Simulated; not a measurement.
The system is Cu3O2.

```xyz
5
Lattice="-2.0230 2.0230 3.6736 2.0230 -2.0230 3.6736 2.0230 2.0230 -3.6736" Properties=species:S:1:pos:R:3 pbc="T T T"
Cu    0.0000    0.0000    0.0000
Cu    0.0000    2.0230    1.8368
Cu    2.0230    0.0000    1.8368
O     0.0000    2.0230    0.0000
O     2.0230    0.0000    0.0000
```

The cell comes from a database or a generator and needn't be the stable form of this composition.

Base run:

| Property | Result |
| --- | --- |
| Program | unnamed code |
| Functional | BLYP |
| Potentials or basis | built-in PAW |
| Cutoff | 420 eV (not typed: the program's choice for these potentials) |
| k mesh | 9 × 9 × 9 |
| Occupations | fermi-dirac, width 0.05 eV |
| Spin | no spin polarisation |

Its results: band gap on the k mesh none (metal or under the smearing width); pressure 6.4 GPa.

Task: The run is repeated on the same cell with these changes: functional from BLYP to LDA. What comes out?

Result: Band gap on the k mesh none (metal or under the smearing width); pressure -11.8 GPa.

LDA binds more tightly than BLYP, so the same cell stands under less pressure.

Caveats: an odd number of electrons without spin polarisation forces a metal; a magnetic or distorted state may lie lower; the run has no spin polarisation; semilocal functionals often make such compounds metallic where correlation or magnetic order opens a gap, which also shifts bond lengths; the PAW data sets come from PBE, with cores solved anew for the run's functional, which leaves a small shift of forces and pressure; the density of states is complete only up to the lowest level of the last band computed.

Time and hardware: of two timed runs behind this (inputs of 5 atoms), the shorter needed 22 s of wall time and the longer 27 s, on 2 threads of Arm Neoverse V1. Launch command: `dft run input.yaml --threads 2 --pin off --max-ram 5632MiB --backend cpu --events-out ev --progress --plain --runs-dir out`. The hosts were shared, so the times are rough. The program was a development build.
